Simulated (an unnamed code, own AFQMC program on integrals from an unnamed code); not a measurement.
# TiCH5SO2 (quartet): AFQMC on the coupled-cluster ladder as a fragment species, def2-SVP

Aim: compute TiCH5SO2 (quartet) with auxiliary-field quantum Monte Carlo on the same integrals as coupled cluster, and set the energies side by side.

Computed with the unnamed code, Gaussian basis, and an in-house AFQMC program on its integrals; all values are calculated. Level: def2-SVP, frozen cores.

To be run: PBE (unrestricted); CCSD(T) on UHF; r2SCAN (unrestricted); PBE0 (unrestricted); B3LYP (unrestricted); CCSD(T) on UHF; MP2 on UHF; PBE (unrestricted); wB97M-V (unrestricted); r2SCAN (unrestricted); PBE0 (unrestricted); B3LYP (unrestricted); B2PLYP (unrestricted); wB97M-V (unrestricted); B2PLYP (unrestricted); Phaseless AFQMC, CISD trial on UHF.

18 further runs of the same task are left out: 3 that didn't finish, 15 set aside as unsound or not needed.

### 1 What is computed

The geometry is a PBE0/def2-SVP stationary point (not a proven minimum).

10 atoms, charge 0, spin multiplicity 4.

Atoms are counted from 1 here; the program's logs count them from 0.

Bond lengths: C1–S2 1.802 Å, C1–H6 1.100 Å, C1–H7 1.101 Å, C1–H8 1.099 Å, S2–Ti3 2.552 Å, Ti3–O4 1.891 Å, Ti3–O5 1.803 Å, O4–H9 0.958 Å, O5–H10 0.956 Å. Angles: S2–C1–H6 110.9°, S2–C1–H7 106.4°, S2–C1–H8 110.5°, H6–C1–H7 108.8°, H6–C1–H8 110.3°, H7–C1–H8 109.8°, C1–S2–Ti3 103.2°, S2–Ti3–O4 70.0°, S2–Ti3–O5 134.5°, O4–Ti3–O5 154.8°, Ti3–O4–H9 154.1°, Ti3–O5–H10 173.4°.

As a file:

```
C    -1.9251    0.5287   -0.2401
S    -0.8530   -0.2206   -1.4800
Ti    1.3948   -0.3894   -0.2833
O     0.2339   -1.7529    0.3255
O     2.9857    0.4396   -0.4613
H    -1.6483    1.5788   -0.0654
H    -1.7685   -0.0387    0.6901
H    -2.9776    0.4573   -0.5466
H    -0.0995   -2.6507    0.3584
H     3.8742    0.7795   -0.5550
```

### 2 PBE (unrestricted)

File in.yaml:

```yaml
crystal:
  periodic: [false, false, false]
  atoms:
    - {symbol: C, position_ang: [-1.925115, 0.528711, -0.240069]}
    - {symbol: S, position_ang: [-0.852958, -0.220594, -1.479961]}
    - {symbol: Ti, position_ang: [1.394833, -0.389442, -0.283296]}
    - {symbol: O, position_ang: [0.233876, -1.752861, 0.325509]}
    - {symbol: O, position_ang: [2.985676, 0.439650, -0.461252]}
    - {symbol: H, position_ang: [-1.648315, 1.578754, -0.065365]}
    - {symbol: H, position_ang: [-1.768481, -0.038680, 0.690137]}
    - {symbol: H, position_ang: [-2.977638, 0.457349, -0.546632]}
    - {symbol: H, position_ang: [-0.099459, -2.650671, 0.358359]}
    - {symbol: H, position_ang: [3.874182, 0.779482, -0.555031]}
basis:
  gaussian: {orbitals: def2-SVP}
magnetization: {spin_polarized: true, initial_magnetization: 3}
hamiltonian: {xc: {name: PBE}}
output: {orbitals: {seedname: orbitals}}
```

Started as:

```sh
dft run in.yaml --threads 1 --pin off --events-out ev --progress --plain --max-ram 5120MiB --backend cpu
```

Standard output:

```text
Functional definition: PBE
  name "PBE"
  cite "Perdew, Burke & Ernzerhof, Phys. Rev. Lett. 77, 3865 (1996) doi:10.1103/PhysRevLett.77.3865"
  parent pbe
  parameter kappa = 0.804
  parameter beta = 0.06672455060314922
  exchange = pbe_x(kappa = kappa, mu = beta*pi^2/3)
  correlation = pbe_c(beta = beta)
1319 factors; their error is unknown
mean field evaluation 1: about -39118.0406 eV, gradient 6.7e1 eV
mean field evaluation 2: about -38992.1346 eV, gradient 1.6e2 eV
mean field evaluation 4: about -39135.1324 eV, gradient 2.0e1 eV
mean field evaluation 8: about -39137.0893 eV, gradient 1.6e0 eV
mean field evaluation 16: about -39137.0497 eV, gradient 3.9e-3 eV
mean field evaluation 32: about -39135.3610 eV, gradient 6.4e0 eV
mean field -39137.04970140 eV, -1438.2600484815 hartree, gradient 9.0e-6 eV, S^2 3.756534; 6 other end points of the search recorded, 0 dependent functions left out
reference -39137.04979195 eV, -1438.2600518089 hartree; 34, 31 occupied and 82, 85 virtual orbitals, 1319 factors
Total energy: -39137.04979195 eV, -1438.2600518089 hartree
```

Run time: 14 s. Hardware: 1 thread of AMD EPYC 7R13 (Zen 3), shared host; peak memory 3.6 GiB.

From the report: ⟨S²⟩ of the determinant 3.757 (pure quartet: 3.75).

### 3 CCSD(T) on UHF

in.yaml: that of step 2 with these lines changed.

```diff
@@ -16,3 +16,2 @@
 magnetization: {spin_polarized: true, initial_magnetization: 3}
-hamiltonian: {xc: {name: PBE}}
-output: {orbitals: {seedname: orbitals}}
+correlation: {method: ccsd_t, electrons: outside_noble_gas, hamiltonian_folder: ham}
```

Started as:

```sh
dft run in.yaml --threads 1 --pin off --events-out ev --progress --plain --max-ram 15360MiB --backend cuda --devices 0, --max-vram 18GiB
```

Standard output:

```text
Functional definition: HF
  name "HF"
  cite "Fock, Z. Phys. 61, 126 (1930) doi:10.1007/BF01340294"
  parent pbe
  exchange = exact_x
  correlation = 0
1176 factors; integrals over basis functions are off by at most 1.2e-3 eV
mean field evaluation 1: about -39067.2537 eV, gradient 4.2e1 eV
mean field evaluation 2: about -39067.4225 eV, gradient 4.3e1 eV
mean field evaluation 4: about -39078.4548 eV, gradient 5.5e0 eV
mean field evaluation 8: about -39079.3272 eV, gradient 7.2e-1 eV
mean field evaluation 16: about -39079.4244 eV, gradient 2.8e-3 eV
mean field evaluation 32: about -39078.2672 eV, gradient 5.6e0 eV
mean field evaluation 64: about -39079.4244 eV, gradient 1.9e-3 eV
mean field evaluation 96: about -39079.4244 eV, gradient 1.2e-5 eV
mean field evaluation 128: about -39079.4054 eV, gradient 5.4e-1 eV
mean field evaluation 160: about -39067.6820 eV, gradient 3.0e1 eV
mean field evaluation 192: about -39076.1803 eV, gradient 8.4e0 eV
mean field evaluation 224: about -39073.5952 eV, gradient 1.2e1 eV
mean field evaluation 256: about -39079.0746 eV, gradient 2.4e-3 eV
mean field evaluation 288: about -39078.6484 eV, gradient 5.2e-1 eV
mean field evaluation 320: about -39078.1890 eV, gradient 2.5e-2 eV
mean field evaluation 352: about -39077.8146 eV, gradient 8.4e-2 eV
mean field evaluation 384: about -39075.6616 eV, gradient 6.6e0 eV
mean field evaluation 416: about -39077.4672 eV, gradient 1.2e0 eV
mean field evaluation 448: about -39076.0587 eV, gradient 6.0e0 eV
mean field evaluation 480: about -39074.8064 eV, gradient 3.1e1 eV
mean field evaluation 512: about -39079.3164 eV, gradient 1.5e0 eV
mean field evaluation 544: about -39078.3916 eV, gradient 8.5e-1 eV
mean field evaluation 576: about -39079.0746 eV, gradient 2.3e-4 eV
mean field -39079.42435883 eV, -1436.1423562018 hartree, gradient 3.0e-6 eV, S^2 3.766741; 17 other end points of the search recorded, 0 dependent functions left out
determinant -39079.42435883 eV, -1436.1423562018 hartree, with singles and doubles -39099.89051716 eV, -1436.8944736480 hartree
determinant -39079.07459946 eV, -1436.1295027820 hartree, with singles and doubles -39099.50503398 eV, -1436.8803074025 hartree
determinant -39078.68438218 eV, -1436.1151625616 hartree, with singles and doubles -39099.02963240 eV, -1436.8628367165 hartree
determinant -39078.37961729 eV, -1436.1039626582 hartree, with singles and doubles -39098.55755912 eV, -1436.8454883437 hartree
determinant -39078.18930646 eV, -1436.0969688643 hartree, with singles and doubles -39098.61455182 eV, -1436.8475827865 hartree
determinant -39077.81477831 eV, -1436.0832052086 hartree, with singles and doubles -39098.18729065 eV, -1436.8318812283 hartree
determinant -39077.55246834 eV, -1436.0735654949 hartree, with singles and doubles -39097.84930907 eV, -1436.8194606342 hartree
determinant -39079.42435883 eV, -1436.1423562018 hartree, with singles and doubles -39099.89750034 eV, -1436.8947302751 hartree
determinant -39079.07459946 eV, -1436.1295027820 hartree, with singles and doubles -39099.51071933 eV, -1436.8805163353 hartree
17 core orbitals not correlated: weight in the atoms' cores, before any rotation towards them, 0.982 or more for the frozen orbitals, at most 0.013 for the correlated occupied ones
reference -39079.42435883 eV, -1436.1423562018 hartree; 17, 14 occupied and 82, 85 virtual orbitals, 1176 factors
second order -19.11866542 eV of doubles, -0.00000000 eV of singles
cycle   1  -20.47313550 eV  change    6.0e-6 eV  update   5.0e-6
perturbative correction -0.58296706 eV, -0.0214236442 hartree
Total energy: -39100.48046138 eV, -1436.9161536983 hartree
```

Wall time 31 s (1 × NVIDIA H100 80GB HBM3 with 1 thread of AMD EPYC 7R13 (Zen 3), shared host); peak host memory 3.6 GiB.

From the report: ⟨S²⟩ of the determinant 3.767 (pure quartet: 3.75); correlation -21.0561 eV; T1 0.025; largest double amplitude 0.03.

This run also writes the integrals to the folder ham.

### 4 r2SCAN (unrestricted)

in.yaml: that of step 3 with these lines changed.

```diff
@@ -16,2 +16,2 @@
 magnetization: {spin_polarized: true, initial_magnetization: 3}
-correlation: {method: ccsd_t, electrons: outside_noble_gas, hamiltonian_folder: ham}
+hamiltonian: {xc: {name: r2SCAN}}
```

Started as:

```sh
dft run in.yaml --threads 1 --pin off --events-out ev --progress --plain --max-ram 5120MiB --backend cpu
```

Standard output:

```text
Functional definition: r2SCAN
  name "r2SCAN"
  cite "Furness, Kaplan, Ning, Perdew & Sun, J. Phys. Chem. Lett. 11, 8208 (2020) doi:10.1021/acs.jpclett.0c02405"
  cite "Furness, Kaplan, Ning, Perdew & Sun, J. Phys. Chem. Lett. 11, 9248 (2020) doi:10.1021/acs.jpclett.0c03077"
  parent r2scan
  parameter k0 = 0.174
  parameter k1 = 0.065
  parameter a1 = 4.9479
  exchange = r2scan_x(k0 = k0, k1 = k1, a1 = a1)
  correlation = r2scan_c
1319 factors; their error is unknown
mean field evaluation 1: about -39133.7061 eV, gradient 6.2e1 eV
mean field evaluation 2: about -39059.8668 eV, gradient 1.3e2 eV
mean field evaluation 4: about -39148.1151 eV, gradient 1.7e1 eV
mean field evaluation 8: about -39149.6053 eV, gradient 7.3e-1 eV
mean field evaluation 16: about -39149.5571 eV, gradient 7.9e-3 eV
mean field evaluation 32: about -39149.5571 eV, gradient 2.0e-4 eV
mean field -39149.55711918 eV, -1438.7196876070 hartree, gradient 1.4e-5 eV, S^2 3.760361; 9 other end points of the search recorded, 0 dependent functions left out
reference -39149.55716365 eV, -1438.7196892414 hartree; 34, 31 occupied and 82, 85 virtual orbitals, 1319 factors
Total energy: -39149.55716365 eV, -1438.7196892414 hartree
```

It took 31 s on 1 thread of AMD EPYC 7R13 (Zen 3), shared host; peak memory 3.6 GiB.

From the report: ⟨S²⟩ of the determinant 3.760 (pure quartet: 3.75).

### 5 PBE0 (unrestricted)

in.yaml: that of step 4 with these lines changed.

```diff
@@ -16,2 +16,3 @@
 magnetization: {spin_polarized: true, initial_magnetization: 3}
-hamiltonian: {xc: {name: r2SCAN}}
+hamiltonian: {xc: {name: PBE0}}
+output: {orbitals: {seedname: orbitals}}
```

Same command.

Standard output:

```text
Functional definition: PBE0
  name "PBE0"
  cite "Adamo & Barone, J. Chem. Phys. 110, 6158 (1999) doi:10.1063/1.478522"
  cite "Perdew, Burke & Ernzerhof, Phys. Rev. Lett. 77, 3865 (1996) doi:10.1103/PhysRevLett.77.3865"
  parent pbe
  parameter a = 0.25
  parameter kappa = 0.804
  parameter beta = 0.06672455060314922
  exchange = (1 - a)*pbe_x(kappa = kappa, mu = beta*pi^2/3) + a*exact_x
  correlation = pbe_c(beta = beta)
1176 factors; integrals over basis functions are off by at most 1.2e-3 eV
mean field evaluation 1: about -39126.5221 eV, gradient 5.6e1 eV
mean field evaluation 2: about -39084.0535 eV, gradient 1.1e2 eV
mean field evaluation 4: about -39138.1163 eV, gradient 7.3e0 eV
mean field evaluation 8: about -39138.6192 eV, gradient 9.9e-1 eV
mean field evaluation 16: about -39138.6352 eV, gradient 3.0e-2 eV
mean field evaluation 32: about -39138.6354 eV, gradient 3.2e-3 eV
mean field evaluation 64: about -39138.6312 eV, gradient 5.1e-1 eV
mean field -39138.63538820 eV, -1438.3183213964 hartree, gradient 1.7e-5 eV, S^2 3.758391; 6 other end points of the search recorded, 0 dependent functions left out
reference -39138.63545319 eV, -1438.3183237848 hartree; 34, 31 occupied and 82, 85 virtual orbitals, 1176 factors
Total energy: -39138.63545319 eV, -1438.3183237848 hartree
```

Wall time 25 s (1 thread of AMD EPYC 7R13 (Zen 3), shared host); peak memory 3.6 GiB.

From the report: ⟨S²⟩ of the determinant 3.758 (pure quartet: 3.75).

### 6 B3LYP (unrestricted)

in.yaml: that of step 5 with these lines changed.

```diff
@@ -16,3 +16,2 @@
 magnetization: {spin_polarized: true, initial_magnetization: 3}
-hamiltonian: {xc: {name: PBE0}}
-output: {orbitals: {seedname: orbitals}}
+hamiltonian: {xc: {name: B3LYP}}
```

Same command.

Standard output:

```text
Functional definition: B3LYP
  name "B3LYP"
  cite "Stephens, Devlin, Chabalowski & Frisch, J. Phys. Chem. 98, 11623 (1994) doi:10.1021/j100096a001"
  cite "Becke, Phys. Rev. A 38, 3098 (1988) doi:10.1103/PhysRevA.38.3098"
  cite "Lee, Yang & Parr, Phys. Rev. B 37, 785 (1988) doi:10.1103/PhysRevB.37.785"
  cite "Vosko, Wilk & Nusair, Can. J. Phys. 58, 1200 (1980) doi:10.1139/p80-159"
  parameter a0 = 0.2
  parameter ax = 0.72
  parameter ac = 0.81
  exchange = (1 - a0 - ax)*slater_x + ax*b88_x + a0*exact_x
  correlation = (1 - ac)*vwn_rpa_c + ac*lyp_c
1176 factors; integrals over basis functions are off by at most 1.2e-3 eV
mean field evaluation 1: about -39140.2469 eV, gradient 6.0e1 eV
mean field evaluation 2: about -39079.6721 eV, gradient 1.3e2 eV
mean field evaluation 4: about -39153.5737 eV, gradient 1.1e1 eV
mean field evaluation 8: about -39154.3554 eV, gradient 1.1e0 eV
mean field evaluation 16: about -39154.5271 eV, gradient 3.7e-2 eV
mean field evaluation 32: about -39154.5274 eV, gradient 1.8e-3 eV
mean field -39154.52737704 eV, -1438.9023412145 hartree, gradient 1.0e-5 eV, S^2 3.756424; 6 other end points of the search recorded, 0 dependent functions left out
reference -39154.52771035 eV, -1438.9023534633 hartree; 34, 31 occupied and 82, 85 virtual orbitals, 1176 factors
Total energy: -39154.52771035 eV, -1438.9023534633 hartree
```

It took 22 s on 1 thread of AMD EPYC 7R13 (Zen 3), shared host; peak memory 3.6 GiB.

From the report: ⟨S²⟩ of the determinant 3.756 (pure quartet: 3.75).

### 7 CCSD(T) on UHF

in.yaml: that of step 6 with these lines changed.

```diff
@@ -14,4 +14,4 @@
 basis:
-  gaussian: {orbitals: def2-SVP}
+  gaussian: {orbitals: def2-TZVPP}
 magnetization: {spin_polarized: true, initial_magnetization: 3}
-hamiltonian: {xc: {name: B3LYP}}
+correlation: {method: ccsd_t, electrons: outside_noble_gas}
```

Started as:

```sh
dft run in.yaml --threads 1 --pin off --events-out ev --progress --plain --max-ram 15360MiB --backend cuda --devices 0, --max-vram 18GiB
```

Standard output:

```text
Functional definition: HF
  name "HF"
  cite "Fock, Z. Phys. 61, 126 (1930) doi:10.1007/BF01340294"
  parent pbe
  exchange = exact_x
  correlation = 0
1667 factors; integrals over basis functions are off by at most 1.2e-3 eV
mean field evaluation 1: about -39079.8324 eV, gradient 4.6e1 eV
mean field evaluation 2: about -39079.8554 eV, gradient 4.6e1 eV
mean field evaluation 4: about -39091.4331 eV, gradient 6.9e0 eV
mean field evaluation 8: about -39092.6376 eV, gradient 9.2e-1 eV
mean field evaluation 16: about -39092.7126 eV, gradient 4.4e-2 eV
mean field evaluation 32: about -39092.6697 eV, gradient 4.3e-1 eV
mean field evaluation 64: about -39092.7127 eV, gradient 9.4e-4 eV
mean field evaluation 96: about -39092.7099 eV, gradient 8.9e-2 eV
mean field evaluation 128: about -39089.0282 eV, gradient 9.8e0 eV
mean field evaluation 160: about -39092.6763 eV, gradient 8.4e-1 eV
mean field evaluation 192: about -39091.5634 eV, gradient 1.8e-2 eV
mean field evaluation 224: about -39089.7566 eV, gradient 1.4e0 eV
mean field evaluation 256: about -39091.2279 eV, gradient 4.8e-1 eV
mean field evaluation 288: about -39089.3747 eV, gradient 8.6e0 eV
mean field evaluation 320: about -39092.3533 eV, gradient 3.3e-2 eV
mean field evaluation 352: about -39092.2463 eV, gradient 2.1e0 eV
mean field evaluation 384: about -39091.7194 eV, gradient 2.6e0 eV
mean field evaluation 416: about -39091.1773 eV, gradient 1.6e-1 eV
mean field evaluation 448: about -39092.3358 eV, gradient 1.4e-1 eV
mean field -39092.71266862 eV, -1436.6306925795 hartree, gradient 3.1e-6 eV, S^2 3.771980; 13 other end points of the search recorded, 0 dependent functions left out
determinant -39092.71266862 eV, -1436.6306925795 hartree, with singles and doubles -39118.76928412 eV, -1437.5882555373 hartree
determinant -39092.35332090 eV, -1436.6174867943 hartree, with singles and doubles -39118.36545085 eV, -1437.5734149382 hartree
determinant -39091.72510421 eV, -1436.5944002568 hartree, with singles and doubles -39117.51989115 eV, -1437.5423411924 hartree
determinant -39091.56356128 eV, -1436.5884636636 hartree, with singles and doubles -39117.59229164 eV, -1437.5450018613 hartree
determinant -39091.17597369 eV, -1436.5742200822 hartree, with singles and doubles -39117.14308859 eV, -1437.5284939538 hartree
determinant -39092.71266862 eV, -1436.6306925795 hartree, with singles and doubles -39118.63989201 eV, -1437.5835004648 hartree
determinant -39092.35332090 eV, -1436.6174867943 hartree, with singles and doubles -39118.23728899 eV, -1437.5687050767 hartree
17 core orbitals not correlated: weight in the atoms' cores, before any rotation towards them, 0.979 or more for the frozen orbitals, at most 0.015 for the correlated occupied ones
reference -39092.71266862 eV, -1436.6306925795 hartree; 17, 14 occupied and 235, 238 virtual orbitals, 1667 factors
second order -24.82796654 eV of doubles, -0.00000000 eV of singles
cycle   1  -25.92722326 eV  change    1.2e-7 eV  update   5.4e-6
perturbative correction -1.11977816 eV, -0.0411510882 hartree
Total energy: -39119.75967004 eV, -1437.6246515485 hartree
```

It took 1.9 min on 1 × NVIDIA H100 80GB HBM3 with 1 thread of AMD EPYC 7R13 (Zen 3), shared host; peak host memory 3.6 GiB.

From the report: ⟨S²⟩ of the determinant 3.772 (pure quartet: 3.75); correlation -27.0470 eV; T1 0.025; largest double amplitude 0.02.

### 8 MP2 on UHF

in.yaml: that of step 7 with these lines changed.

```diff
@@ -14,4 +14,4 @@
 basis:
-  gaussian: {orbitals: def2-TZVPP}
+  gaussian: {orbitals: "def2-QZVPP.json"}
 magnetization: {spin_polarized: true, initial_magnetization: 3}
-correlation: {method: ccsd_t, electrons: outside_noble_gas}
+correlation: {method: mp2, electrons: outside_noble_gas}
```

The command is unchanged.

Standard output:

```text
Functional definition: HF
  name "HF"
  cite "Fock, Z. Phys. 61, 126 (1930) doi:10.1007/BF01340294"
  parent pbe
  exchange = exact_x
  correlation = 0
2985 factors; integrals over basis functions are off by at most 8.5e-4 eV
mean field evaluation 1: about -39079.4143 eV, gradient 4.8e1 eV
mean field evaluation 2: about -39079.4203 eV, gradient 4.8e1 eV
mean field evaluation 4: about -39092.1325 eV, gradient 7.9e0 eV
mean field evaluation 8: about -39093.6035 eV, gradient 9.8e-1 eV
mean field evaluation 16: about -39093.6841 eV, gradient 5.4e-2 eV
mean field evaluation 32: about -39093.6808 eV, gradient 9.7e-2 eV
mean field evaluation 64: about -39089.8591 eV, gradient 7.5e0 eV
mean field evaluation 96: about -39093.6265 eV, gradient 2.1e0 eV
mean field evaluation 128: about -39093.6842 eV, gradient 5.9e-3 eV
mean field -39093.68420276 eV, -1436.6663958004 hartree, gradient 3.7e-6 eV, S^2 3.772652; 9 other end points of the search recorded, 0 dependent functions left out
17 core orbitals not correlated: weight in the atoms' cores, before any rotation towards them, 0.979 or more for the frozen orbitals, at most 0.015 for the correlated occupied ones
reference -39093.68420276 eV, -1436.6663958004 hartree; 17, 14 occupied and 450, 453 virtual orbitals, 2985 factors
second order -26.76455659 eV of doubles, -0.00000000 eV of singles
Total energy: -39120.44875934 eV, -1437.6499751133 hartree
```

Wall time 26 s (1 × NVIDIA H100 80GB HBM3 with 1 thread of AMD EPYC 7R13 (Zen 3), shared host); peak host memory 3.6 GiB.

From the report: ⟨S²⟩ of the determinant 3.773 (pure quartet: 3.75).

### 9 PBE (unrestricted)

in.yaml: that of step 8 with these lines changed.

```diff
@@ -14,4 +14,5 @@
 basis:
-  gaussian: {orbitals: "def2-QZVPP.json"}
+  gaussian: {orbitals: def2-TZVP}
 magnetization: {spin_polarized: true, initial_magnetization: 3}
-correlation: {method: mp2, electrons: outside_noble_gas}
+hamiltonian: {xc: {name: PBE}}
+output: {orbitals: {seedname: orbitals}}
```

Same command.

Standard output:

```text
Functional definition: PBE
  name "PBE"
  cite "Perdew, Burke & Ernzerhof, Phys. Rev. Lett. 77, 3865 (1996) doi:10.1103/PhysRevLett.77.3865"
  parent pbe
  parameter kappa = 0.804
  parameter beta = 0.06672455060314922
  exchange = pbe_x(kappa = kappa, mu = beta*pi^2/3)
  correlation = pbe_c(beta = beta)
1376 factors; their error is unknown
mean field evaluation 1: about -39125.8093 eV, gradient 8.0e1 eV
mean field evaluation 2: about -38918.0622 eV, gradient 2.0e2 eV
mean field evaluation 4: about -39132.9998 eV, gradient 5.5e1 eV
mean field evaluation 8: about -39150.4001 eV, gradient 6.8e-1 eV
mean field evaluation 16: about -39150.3820 eV, gradient 6.9e-3 eV
mean field evaluation 32: about -39149.6196 eV, gradient 4.9e0 eV
mean field evaluation 64: about -39149.5967 eV, gradient 7.1e0 eV
mean field -39150.38204460 eV, -1438.7500030568 hartree, gradient 1.1e-5 eV, S^2 3.757066; 8 other end points of the search recorded, 0 dependent functions left out
reference -39150.38211300 eV, -1438.7500055708 hartree; 34, 31 occupied and 171, 174 virtual orbitals, 1376 factors
Total energy: -39150.38211300 eV, -1438.7500055708 hartree
```

It took 10 s on 1 × NVIDIA H100 80GB HBM3 with 1 thread of AMD EPYC 7R13 (Zen 3), shared host; peak host memory 3.6 GiB.

From the report: ⟨S²⟩ of the determinant 3.757 (pure quartet: 3.75).

[end of part 1 of 2]
